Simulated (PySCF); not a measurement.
**Accurate constants of IF, step by step**

What constants does extrapolated CCSD(T) give for IF, and what does each step add?

Computed with PySCF 2.14.0. Level: CCSD(T) on RHF, scalar-relativistic core potentials.

2 further runs of the same task are left out: 2 set aside as unsound or not needed.

## (1) Set-up

```yaml
molecule: IF
state: singlet, unpaired electrons none
smaller_basis: I cc-pVTZ-PP with ECP28, F cc-pVTZ
larger_basis: I cc-pVQZ-PP with ECP28, F cc-pVQZ
frozen_core_orbitals: 10
extrapolation: correlation as n⁻³ (n = 3, 4), Hartree–Fock as (n+1)·exp(−9√n)
corrections: core–valence correlation
distances_Å: 1.6953, 1.7724, 1.8495, 1.9265, 2.0036, 2.0999, 2.1962
masses_u: 126.9045, 18.9984
dissociation_limit: I + F
```

Launch:

```
OMP_NUM_THREADS=4 python comp.py task.json out
```

## (2) Coupled cluster at each distance

**Question.** What will these runs give? Wanted: for each run, Re; ωe; ωexe; αe; De.

The runs gave:

| level | Re (Å) | ωe (cm⁻¹) | ωexe (cm⁻¹) | αe (cm⁻¹) | De (eV) |
| --- | --- | --- | --- | --- | --- |
| CCSD(T)/cc-pVTZ(-PP) | 1.9293 | 617.4 | 3.14 | 0.00179 | 2.653 |
| CCSD(T)/cc-pVQZ(-PP) | 1.9182 | 627.3 | 3.01 | 0.00177 | 2.888 |
| HF/CBS | 1.8716 | 702.6 | 2.53 | 0.00157 | 0.858 |
| MP2/CBS | 1.9151 | 636.9 | 2.67 | 0.00167 | 3.287 |
| CCSD/CBS | 1.9046 | 652.1 | 2.71 | 0.00167 | 2.783 |
| CCSD(T)/CBS | 1.9160 | 630.9 | 2.93 | 0.00175 | 2.992 |
| CCSD(T)/CBS+CV | 1.9108 | 631.2 | 2.94 | 0.00175 | 2.982 |

Differences from the measured constants:

| level | Re (mÅ) | ωe (%) |
| --- | --- | --- |
| CCSD(T)/cc-pVTZ(-PP) | +20 | +1.2 |
| CCSD(T)/cc-pVQZ(-PP) | +8 | +2.8 |
| HF/CBS | -38 | +15.1 |
| MP2/CBS | +5 | +4.4 |
| CCSD/CBS | -5 | +6.9 |
| CCSD(T)/CBS | +6 | +3.4 |
| CCSD(T)/CBS+CV | +1 | +3.4 |

What this shows: The last step gives Re = 1.9108 Å, ωe = 631.2 cm⁻¹ and De = 2.982 eV; the smaller basis alone is off from it by +18.6 mÅ and -0.33 eV. Near the minimum the mean field binds by 0.82 eV and correlation adds 2.17 eV of binding. Measured (Huber and Herzberg, Constants of Diatomic Molecules, 1979): Re = 1.909759 Å, ωe = 610.24 cm⁻¹, so the last step misses by +1.0 mÅ and +20.9 cm⁻¹. T1 is 0.013. Spin–orbit coupling and excitations beyond (T) are left out.

**Sources of the measured values.**

From Huber and Herzberg, Constants of Diatomic Molecules, 1979, for the gas: bond length Re 1.90976 Å; harmonic wavenumber ωe 610.24 cm⁻¹.
